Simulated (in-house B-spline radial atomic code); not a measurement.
**Ga⁺: ionisation energy by several methods**

How far do functionals differ on the ionisation energy of Ga⁺? Each run solves Ga⁺ and then the next ion ([Ar] 3d10 4s1).

Method: scalar-relativistic (X2C), several functionals, spin-polarised, exact exchange averaged over the configuration; spherical all-electron atom at the radial basis limit. Code: in-house B-spline radial atomic code version 1.

## (1) Starting point

| Property | Result |
| --- | --- |
| element | gallium (Z = 31) |
| charge | +1 |
| electrons | 30 |
| configuration | [Ar] 3d10 4s2 |
| nucleus | Fermi, rms radius 3.997 fm |

Outer shells as boxes (Hund's rule):

[Ar] 3d10 4s2
```
[Ar] core
3d [↑↓][↑↓][↑↓][↑↓][↑↓]
4s [↑↓]
```

Where spins are not typed, each open shell is filled with up spins first.

## (2) r2SCAN0, a global hybrid

Settings of the run:

```ini
Z = 31
electrons = 30.0
configuration = [Ar] 3d10 4s2
hamiltonian = x2c
method = r2scan0
spin_polarised = True
nucleus = fermi
rms_radius = 3.9973
mass_number = 69
atomic_mass = 68.925573528
speed_of_light = 137.035999084
exact_exchange = averaged over the configuration
```

Launch:

```console
$ python run_scf.py task.json out
```

One command runs all members of the session, one after another, from task.json.

## (3) B3LYP, a global hybrid

Changes to the settings of step 2:

```diff
@@ -4,3 +4,3 @@
 hamiltonian = x2c
-method = r2scan0
+method = b3lyp
 spin_polarised = True
```

## (4) TPSSh, a global hybrid

Changes to the settings of step 3:

```diff
@@ -4,3 +4,3 @@
 hamiltonian = x2c
-method = b3lyp
+method = tpssh
 spin_polarised = True
```

## (5) CAM-B3LYP, a range-separated hybrid

Changes to the settings of step 4:

```diff
@@ -4,3 +4,3 @@
 hamiltonian = x2c
-method = tpssh
+method = camb3lyp
 spin_polarised = True
```

## (6) HSE06, a range-separated hybrid

Changes to the settings of step 5:

```diff
@@ -4,3 +4,3 @@
 hamiltonian = x2c
-method = camb3lyp
+method = hse06
 spin_polarised = True
```

**Question.** The tabulated ionisation energy is 20.5151 ± 0.00012 eV (measured; NIST Atomic Spectra Database). What does each method give, and which comes nearest?

**Answer**, as computed:

| method | rung | total energy (hartree) | ΔSCF (eV) | −ε highest (eV) | ΔSCF less tabulated (eV) |
| --- | --- | --- | --- | --- | --- |
| r2SCAN0 | global hybrid | -1943.5992 | 20.310 | 17.448 (4s up) | -0.205 |
| B3LYP | global hybrid | -1943.7317 | 20.850 | 17.231 (4s up) | +0.335 |
| TPSSh | global hybrid | -1943.6405 | 20.400 | 16.645 (4s up) | -0.115 |
| CAM-B3LYP | range-separated hybrid | -1943.8074 | 20.794 | 18.753 (4s up) | +0.279 |
| HSE06 | range-separated hybrid | -1943.4199 | 20.505 | 16.916 (4s up) | -0.010 |

What this shows: Tables give 20.5151 ± 0.00012 eV (measured; NIST Atomic Spectra Database) for the ionisation energy. HSE06 misses by -0.010 eV, the least, and B3LYP by +0.335 eV (1.6 %), the most. Relativistic terms that these runs lack can be as large as the gaps between close methods, so the nearest may be so by luck. Spin-orbit coupling is left out.

**Sources of the measured values.**

NIST Atomic Spectra Database reports: ionisation energy of Ga⁺ 20.5151 eV.

Run times: 5 timed runs behind this took 0.72 to 2 s of wall time each (median 1.2 s), on one thread (processor not recorded).
